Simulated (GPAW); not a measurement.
Input of a GPAW 26.7.0 run:

run.py

```python
from ase import Atoms
from ase.dft.bandgap import bandgap
from ase.io import write
from ase.units import GPa
from gpaw import GPAW, PW

atoms = Atoms(['Cu', 'Cu', 'O', 'O', 'O', 'O'],
              cell=[[1.412615, -5.210747, 0.0],
                    [1.412615, 5.210747, 0.0],
                    [0.0, 0.0, 4.343424]],
              scaled_positions=[[0.167253, 0.832747, 0.75],
                                [0.832747, 0.167253, 0.25],
                                [0.78897, 0.21103, 0.75],
                                [0.21103, 0.78897, 0.25],
                                [0.551486, 0.448514, 0.75],
                                [0.448514, 0.551486, 0.25]],
              pbc=True)

calc = GPAW(mode=PW(600),
            xc='PBE',
            kpts={'size': (6, 6, 4), 'gamma': True},
            occupations={'name': 'fermi-dirac', 'width': 0.05},
            nbands=42,
            maxiter=120,
            txt='gpaw.txt')
atoms.calc = calc
energy = atoms.get_potential_energy()
forces = atoms.get_forces()
stress = atoms.get_stress()
calc.write('gs.gpw')
write('result.traj', atoms)
print(f'Energy: {energy:.6f} eV')
print('Forces (eV/A):')
print(forces.round(4))
print('Stress (GPa):', (stress / GPa).round(3))
print('Fermi level:', round(calc.get_fermi_level(), 4), 'eV')
print(f'Gap: {bandgap(calc)[0]:.4f} eV, direct: {bandgap(calc, direct=True)[0]:.4f} eV')
```

Potentials or basis: GPAW PAW data sets (gpaw-data 1.2.1), pw.

Run with:

```console
$ OMP_NUM_THREADS=1 python run.py
```

What does it give for the largest force?

0.167 eV/Å.

Predict the band gap on the k mesh.

none (metal or under the smearing width).

What does it give for the pressure?

-4.5 GPa.

Stress tensor (GPa, compression positive):
```
-3.61  0.00  0.00
 0.00 -4.03  0.00
 0.00  0.00 -6.01
```

Caveat: the k mesh is coarse (spacing up to 0.38 Å⁻¹), so the values aren't converged; with this Cu data set, volumes or pressures lay over 1.5 % or 2 GPa off other programs in two to four cells of ten; the cutoff is short for stress and forces, so pressures can be off by a GPa or more; the run has no spin polarisation; semilocal functionals often make such compounds metallic where correlation or magnetic order opens a gap, which also shifts bond lengths; the program warned that so skewed a cell can give wrong results. With open d or f shells a metallic result of PBE can be an artefact of self-interaction; +U or a hybrid may open a gap.

Timing: the PBE single point behind this (6 atoms in its input) needed 96 s on one thread of Arm Neoverse V2. The host was shared with other jobs, which can slow a run.
